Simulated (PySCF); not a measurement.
# UM06-2X/STO-3G run of GeH2F (SMILES [F][GeH2])

Aim: the energy change on altering one bond length of GeH2F at UM06-2X/STO-3G, from 2 runs. 

The calculation is run with PySCF 2.14.0.

8 further runs of the same task are left out: 2 that didn't finish, 6 set aside as unsound or not needed.

## (1) The structure to begin with

The species is GeH2F (4 atoms), meant as a doublet with charge 0. SMILES: `[F][GeH2]`. The shape is that of a PBE0-D4/def2-TZVP optimisation.

Bond lengths: F1–Ge2 1.745 Å, Ge2–H3 1.549 Å, Ge2–H4 1.549 Å. Angles: F1–Ge2–H3 105.4°, F1–Ge2–H4 105.4°, H3–Ge2–H4 113.3°.

## (2) The energy at UM06-2X/STO-3G

input.py reads:

```python
from pyscf import gto, dft

system = gto.Mole()
system.atom = '''
F      0.261160    -1.106246     2.724985
Ge     0.577689    -0.421787    -0.485849
H     -2.038637    -0.997397    -1.666738
H      1.304667     2.411291    -0.610571
'''
system.charge = 0
system.verbose = 4
system.basis = 'sto-3g'
system.spin = 1
system.max_memory = 1860
system.unit = 'bohr'
system.build()

myscf = dft.UKS(system)
myscf.xc = 'm06-2x'
myscf.grids.level = 5
myscf.conv_tol = 1e-10
myscf.kernel()
if not myscf.converged:
    myscf = myscf.newton().run(myscf.mo_coeff, myscf.mo_occ)

e_final = myscf.e_tot
print('Final energy', e_final)
```

Command:

```sh
$ OMP_NUM_THREADS=1 python input.py
```

The log of the run:

```text
PySCF version 2.14.0

[INPUT] num. atoms = 4
[INPUT] num. electrons = 43
[INPUT] charge = 0
[INPUT] spin (= nelec alpha-beta = 2S) = 1
[INPUT] symmetry False subgroup None
[INPUT] Mole.unit = bohr
[INPUT] Symbol           X                Y                Z      unit          X                Y                Z       unit  Magmom
[INPUT]  1 F      0.138199920404  -0.585400172871   1.441999962099 AA    0.261160000000  -1.106246000000   2.724985000000 Bohr   0.0
[INPUT]  2 Ge     0.305699853799  -0.223200068262  -0.257100218748 AA    0.577689000000  -0.421787000000  -0.485849000000 Bohr   0.0
[INPUT]  3 H     -1.078800241738  -0.527799762640  -0.881999766174 AA   -2.038637000000  -0.997397000000  -1.666738000000 Bohr   0.0
[INPUT]  4 H      0.690400044239   1.276000246096  -0.323100258849 AA    1.304667000000   2.411291000000  -0.610571000000 Bohr   0.0

nuclear repulsion = 113.015971706009
number of shells = 13
number of NR pGTOs = 75
number of NR cGTOs = 25
basis = sto-3g
ecp = {}

******** <class 'pyscf.dft.uks.UKS'> ********
method = UKS
initial guess = minao
damping factor = 0
level_shift factor = 0
DIIS = <class 'pyscf.scf.diis.CDIIS'>
diis_start_cycle = 1
diis_space = 8
diis_damp = 0
SCF conv_tol = 1e-10
SCF conv_tol_grad = None
SCF max_cycles = 50
direct_scf = True
direct_scf_tol = 1e-13
number electrons alpha = 22  beta = 21
XC library pyscf.dft.libxc version 7.0.0
    S. Lehtola, C. Steigemann, M. J.T. Oliveira, and M. A.L. Marques.,  SoftwareX 7, 1–5 (2018)
XC functionals = m06-2x
    Y. Zhao and D. G. Truhlar.,  Theor. Chem. Acc. 120, 215 (2008)
    Y. Zhao and D. G. Truhlar.,  Theor. Chem. Acc. 120, 215 (2008)
radial grids:
    Treutler-Ahlrichs [JCP 102, 346 (1995); DOI:10.1063/1.469408] (M4) radial grids

becke partition: Becke, JCP 88, 2547 (1988); DOI:10.1063/1.454033
pruning grids: <function nwchem_prune>
grids dens level: 5
symmetrized grids: False
atomic radii adjust function: <function treutler_atomic_radii_adjust>
small_rho_cutoff = 0
Set gradient conv threshold to 1e-05
tot grids = 135696
init E= -2149.92408597517
[... the frontier-level lines of each cycle are left out ...]


cycle= 1 E= -2152.47412944192  delta_E= -2.55  |g|= 0.284  |ddm|= 1.59
cycle= 2 E= -2152.51874424322  delta_E= -0.0446  |g|=  0.2  |ddm|= 0.835
cycle= 3 E= -2152.54943455426  delta_E= -0.0307  |g|= 0.0457  |ddm|= 0.392
cycle= 4 E= -2152.5513503712  delta_E= -0.00192  |g|= 0.00672  |ddm|= 0.0819
cycle= 5 E= -2152.55147362249  delta_E= -0.000123  |g|= 0.00248  |ddm|= 0.0277
cycle= 6 E= -2152.55149109849  delta_E= -1.75e-05  |g|= 0.000824  |ddm|= 0.0103
cycle= 7 E= -2152.55149415165  delta_E= -3.05e-06  |g|= 0.000162  |ddm|= 0.00593
cycle= 8 E= -2152.55149426329  delta_E= -1.12e-07  |g|= 5.17e-05  |ddm|= 0.000925
cycle= 9 E= -2152.55149427915  delta_E= -1.59e-08  |g|= 9.64e-06  |ddm|= 0.00046
cycle= 10 E= -2152.55149427952  delta_E= -3.8e-10  |g|= 2.28e-06  |ddm|= 6.52e-05
cycle= 11 E= -2152.55149427955  delta_E= -2.73e-11  |g|= 9.01e-07  |ddm|= 1.24e-05
Extra cycle  E= -2152.55149427955  delta_E= 1.82e-12  |g|= 5.1e-07  |ddm|= 3.09e-06
converged SCF energy = -2152.55149427955  <S^2> = 0.75169187  2S+1 = 2.0016912
Final energy -2152.5514942795503
```

It took 14 s on 1 thread of AMD EPYC 7R43 (Zen 3), shared host; peak memory 0.23 GiB.

## (3) The distorted shape

input.py reads:

```python
from pyscf import gto, dft

mol = gto.M(
    atom='F 0.054450 -0.766500 2.291551; Ge 0.305700 -0.223200 -0.257100; H -1.078800 -0.527800 -0.882000; H 0.690400 1.276000 -0.323100',
    max_memory=1860,
    verbose=4,
    basis='sto-3g',
    spin=1,
)

mf = dft.UKS(mol, xc='m06-2x')
mf.conv_tol = 1e-10
mf.grids.level = 5
mf.kernel()
if not mf.converged:
    mf = mf.newton().run(mf.mo_coeff, mf.mo_occ)

etot = mf.e_tot
print('E = %.10f Eh' % etot)
```

Command:

```sh
$ OMP_NUM_THREADS=1 python input.py
```

The log of the run:

```text
PySCF version 2.14.0

[INPUT] num. atoms = 4
[INPUT] num. electrons = 43
[INPUT] charge = 0
[INPUT] spin (= nelec alpha-beta = 2S) = 1
[INPUT] symmetry False subgroup None
[INPUT] Mole.unit = angstrom
[INPUT] Symbol           X                Y                Z      unit          X                Y                Z       unit  Magmom
[INPUT]  1 F      0.054450000000  -0.766500000000   2.291551000000 AA    0.102895587483  -1.448475074479   4.330403790473 Bohr   0.0
[INPUT]  2 Ge     0.305700000000  -0.223200000000  -0.257100000000 AA    0.577689276280  -0.421786871003  -0.485848586626 Bohr   0.0
[INPUT]  3 H     -1.078800000000  -0.527800000000  -0.882000000000 AA   -2.038636543181  -0.997397448545  -1.666738441866 Bohr   0.0
[INPUT]  4 H      0.690400000000   1.276000000000  -0.323100000000 AA    1.304666916400   2.411290534945  -0.610570510847 Bohr   0.0

nuclear repulsion = 83.0987011058741
number of shells = 13
number of NR pGTOs = 75
number of NR cGTOs = 25
basis = sto-3g
ecp = {}

******** <class 'pyscf.dft.uks.UKS'> ********
method = UKS
initial guess = minao
damping factor = 0
level_shift factor = 0
DIIS = <class 'pyscf.scf.diis.CDIIS'>
diis_start_cycle = 1
diis_space = 8
diis_damp = 0
SCF conv_tol = 1e-10
SCF conv_tol_grad = None
SCF max_cycles = 50
direct_scf = True
direct_scf_tol = 1e-13
number electrons alpha = 22  beta = 21
XC library pyscf.dft.libxc version 7.0.0
    S. Lehtola, C. Steigemann, M. J.T. Oliveira, and M. A.L. Marques.,  SoftwareX 7, 1–5 (2018)
XC functionals = m06-2x
    Y. Zhao and D. G. Truhlar.,  Theor. Chem. Acc. 120, 215 (2008)
    Y. Zhao and D. G. Truhlar.,  Theor. Chem. Acc. 120, 215 (2008)
radial grids:
    Treutler-Ahlrichs [JCP 102, 346 (1995); DOI:10.1063/1.469408] (M4) radial grids

becke partition: Becke, JCP 88, 2547 (1988); DOI:10.1063/1.454033
pruning grids: <function nwchem_prune>
grids dens level: 5
symmetrized grids: False
atomic radii adjust function: <function treutler_atomic_radii_adjust>
small_rho_cutoff = 0
Set gradient conv threshold to 1e-05
tot grids = 135696
init E= -2149.51824908562
[... the frontier-level lines of each cycle are left out ...]


cycle= 1 E= -2152.18123619933  delta_E= -2.66  |g|= 0.323  |ddm|= 1.45



cycle= 2 E= -2149.82020496068  delta_E= 2.36  |g|= 1.61  |ddm|= 2.87
cycle= 3 E= -2151.62739321258  delta_E= -1.81  |g|= 0.815  |ddm|= 1.74
cycle= 4 E= -2152.33343626149  delta_E= -0.706  |g|= 0.21  |ddm|= 1.11
cycle= 5 E= -2152.37864950952  delta_E= -0.0452  |g|= 0.0884  |ddm|= 0.361
cycle= 6 E= -2152.39644997101  delta_E= -0.0178  |g|= 0.0288  |ddm|= 0.33
cycle= 7 E= -2152.40042892777  delta_E= -0.00398  |g|= 0.0247  |ddm|= 0.13
cycle= 8 E= -2152.40626258429  delta_E= -0.00583  |g|= 0.014  |ddm|= 0.248
cycle= 9 E= -2152.40759074203  delta_E= -0.00133  |g|= 0.0057  |ddm|= 0.196
cycle= 10 E= -2152.40768833069  delta_E= -9.76e-05  |g|= 0.00412  |ddm|= 0.0718
cycle= 11 E= -2152.40781693871  delta_E= -0.000129  |g|= 0.00282  |ddm|= 0.0345
cycle= 12 E= -2152.40794898133  delta_E= -0.000132  |g|= 0.00294  |ddm|= 0.0511
cycle= 13 E= -2152.4081637962  delta_E= -0.000215  |g|= 0.00152  |ddm|= 0.0899
cycle= 14 E= -2152.40821678011  delta_E= -5.3e-05  |g|= 0.00196  |ddm|= 0.0748
cycle= 15 E= -2152.40824346037  delta_E= -2.67e-05  |g|= 0.000819  |ddm|= 0.0229
cycle= 16 E= -2152.40824794766  delta_E= -4.49e-06  |g|= 0.000291  |ddm|= 0.0136
cycle= 17 E= -2152.40824831954  delta_E= -3.72e-07  |g|= 0.000118  |ddm|= 0.00192
cycle= 18 E= -2152.40824837322  delta_E= -5.37e-08  |g|= 2.82e-05  |ddm|= 0.00103
cycle= 19 E= -2152.40824837816  delta_E= -4.94e-09  |g|= 2.02e-05  |ddm|= 0.000193
cycle= 20 E= -2152.40824838205  delta_E= -3.89e-09  |g|= 1.49e-05  |ddm|= 0.000194
cycle= 21 E= -2152.40824838422  delta_E= -2.17e-09  |g|= 1.27e-05  |ddm|= 0.000139
cycle= 22 E= -2152.40824838854  delta_E= -4.32e-09  |g|= 9.59e-06  |ddm|= 0.000372
cycle= 23 E= -2152.40824839079  delta_E= -2.24e-09  |g|= 7.26e-06  |ddm|= 0.00035
cycle= 24 E= -2152.40824839213  delta_E= -1.34e-09  |g|= 4.93e-06  |ddm|= 0.000257
cycle= 25 E= -2152.4082483932  delta_E= -1.08e-09  |g|= 1.95e-06  |ddm|= 0.000251
cycle= 26 E= -2152.40824839335  delta_E= -1.5e-10  |g|= 3.93e-07  |ddm|= 0.000121
cycle= 27 E= -2152.40824839335  delta_E= -4.55e-13  |g|= 1.52e-07  |ddm|= 1.24e-05
Extra cycle  E= -2152.40824839336  delta_E= -7.73e-12  |g|= 9.64e-08  |ddm|= 7.52e-07
converged SCF energy = -2152.40824839336  <S^2> = 1.0594825  2S+1 = 2.2886524
E = -2152.4082483934 Eh
```

It took 27 s on 1 thread of AMD EPYC 7R43 (Zen 3), shared host; peak memory 0.23 GiB.

## (4) What came out

At UM06-2X/STO-3G:

```
                                                          quantity           value
                                         first shape: total energy  -2152.55149 Eh
                                        first shape: dipole moment          0.75 D
                   first shape: HOMO energy (highest over α and β)        -4.49 eV
                    first shape: LUMO energy (lowest over α and β)         1.55 eV
                                                 first shape: ⟨S²⟩           0.752
                                     distorted shape: total energy  -2152.40825 Eh
                                    distorted shape: dipole moment          1.22 D
               distorted shape: HOMO energy (highest over α and β)        -4.85 eV
                distorted shape: LUMO energy (lowest over α and β)         1.21 eV
                                             distorted shape: ⟨S²⟩           1.059
energy change with the F1–Ge2 bond stretched from 1.745 to 2.618 Å        3.898 eV
```

**Reading.** With the F1–Ge2 bond stretched from 1.745 to 2.618 Å the energy rises by 3.90 eV (90 kcal/mol). The first shape isn't relaxed at this level, so the change isn't measured from a minimum. The minimal basis adds a large error of its own. ⟨S²⟩ (distorted shape) is 1.06 where a pure doublet has 0.75: the reference is spin-contaminated.
